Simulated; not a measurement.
# Co3W: one candidate structure

Where does Co3W go from the start given, structure reported for this formula (P6_3/mmc, No. 194)?

Program: an electronic-structure code. Level of theory: DFT r2SCAN, scalar-relativistic, plane waves, PAW. These are calculated values, not measurements.

## 1. Starting point

It takes space group P6_3/mmc (No. 194, hexagonal). Conventional cell: a = 5.120 Å, b = 5.120 Å, c = 4.120 Å, α = 90.00°, β = 90.00°, γ = 120.00°. Co (site symmetry mm2) has 4 W at 2.53 to 2.56 Å and 8 Co at 2.54 to 2.57 Å as nearest neighbours. W (site symmetry -6m2) has 12 Co at 2.53 to 2.56 Å as nearest neighbours.

Coordinates:

```
Co W
1.0
     5.12000    0.00000    0.00000
    -2.56000    4.43405    0.00000
     0.00000    0.00000    4.12000
Co W
6 2
Direct
  0.83300 0.66600 0.25000
  0.16700 0.83300 0.75000
  0.33400 0.16700 0.25000
  0.16700 0.33400 0.75000
  0.83300 0.16700 0.25000
  0.66600 0.83300 0.75000
  0.33333 0.66667 0.25000
  0.66667 0.33333 0.75000
```

## 2. Quick check of gap, pressure and forces

Contents of input.yaml:

```yaml
crystal:
  lattice:
    - [5.1199999708, 0.0, 0.0]
    - [-2.5599999854, 4.4340500421, 0.0]
    - [0.0, 0.0, 4.12]
  atoms:
    - { symbol: Co, position: [0.833, 0.666, 0.25], spin: 3.0 }
    - { symbol: Co, position: [0.167, 0.833, 0.75], spin: 3.0 }
    - { symbol: Co, position: [0.334, 0.167, 0.25], spin: 3.0 }
    - { symbol: Co, position: [0.167, 0.334, 0.75], spin: 3.0 }
    - { symbol: Co, position: [0.833, 0.167, 0.25], spin: 3.0 }
    - { symbol: Co, position: [0.666, 0.833, 0.75], spin: 3.0 }
    - { symbol: W, position: [0.3333333333, 0.6666666667, 0.25] }
    - { symbol: W, position: [0.6666666667, 0.3333333333, 0.75] }
basis:
  ecutwfc: 500
kpoints:
  mp_grid: { grid: [6, 6, 4] }
hamiltonian:
  xc: r2scan
scf:
  occupations: { method: gaussian, width: 0.1 }
  lower_state_search: "off"
output:
  forces: true
  stress: true
  eigenvalues: true
  populations: true
magnetization:
  spin_polarized: true
```

Run with:

```bash
> dft run input.yaml --threads 4 --pin off --max-ram 10240MiB --backend cpu --events-out ev --progress --plain --runs-dir out
```

The program printed (excerpt; [...] marks lines left out):

```text
Warning: RAYON_NUM_THREADS=4 ignored (pool sized by the plan → 4); use --threads N
[...]
Pseudopotentials: kind: paw
Pseudopotential: Co, paw, valence charge 17, recommended cutoff 500 eV (meta_gga), Co.paw
Pseudopotential: W, paw, valence charge 14, recommended cutoff 500 eV (meta_gga), W.paw
Functional definition: r2SCAN
[...]
Crystal: 8 atoms, lattice volume = 93.534 Å³
Basis set: ecut = 500 eV, 2355 PW (Γ), exchange–correlation on 160×160×128 points (64 copies of the dense FFT grid, shifted against one another)
Bands: 89, of which v1, the nominal top of the filled ones, is band 65 counted from 1 (64 counted from 0)
Symmetry: 24 space group operations
[...]
  atom   6  Co     0.51384885     0.29667077     0.00000000
  atom   7  W     -0.00000000    -0.00000000     0.00000000
  atom   8  W     -0.00000000     0.00000000    -0.00000000
[...]
--- Stress (GPa, compression-positive) ---
       -7.919550       0.000000       0.000000
        0.000000      -7.919550       0.000000
        0.000000       0.000000      -3.174474
  P = ⅓ Tr σ = -6.3379 GPa (-63.379 kbar)
--- Band table (eV; the first three rows and the last of 42) ---
[...]
--- Löwdin populations: 8 sites ---
  site symbol       q [e]    m [muB]
     0     Co     16.7555     0.8370
     1     Co     16.7555     0.8370
     2     Co     16.7555     0.8370
     3     Co     16.7555     0.8370
     4     Co     16.7555     0.8370
     5     Co     16.7555     0.8370
     6      W     13.9419    -0.4449
     7      W     13.9419    -0.4449
  spilling = 0.012179 (of n_electrons = 130.000000)
```

It took 43 s on 4 threads of AMD EPYC 7R43 (Zen 3), shared host; peak memory 0.96 GiB.

Per atom:

| atom | moment in the atom's sphere (μB) | Löwdin electrons |
| --- | --- | --- |
| Co1 | 0.83 | 16.76 |
| Co2 | 0.83 | 16.76 |
| Co3 | 0.83 | 16.76 |
| Co4 | 0.83 | 16.76 |
| Co5 | 0.83 | 16.76 |
| Co6 | 0.83 | 16.76 |
| W7 | -0.26 | 13.94 |
| W8 | -0.26 | 13.94 |

The Löwdin counts miss 1.58 of the 130 electrons, which the atomic orbitals do not span, so they are no charges.

The probe gives pressure -6.3 GPa, largest force 0.59 eV/Å, gap on this mesh none (metal). With stress or forces this large, a rough relaxation on a coarse mesh goes ahead of the careful one.

[end of part 1 of 3]
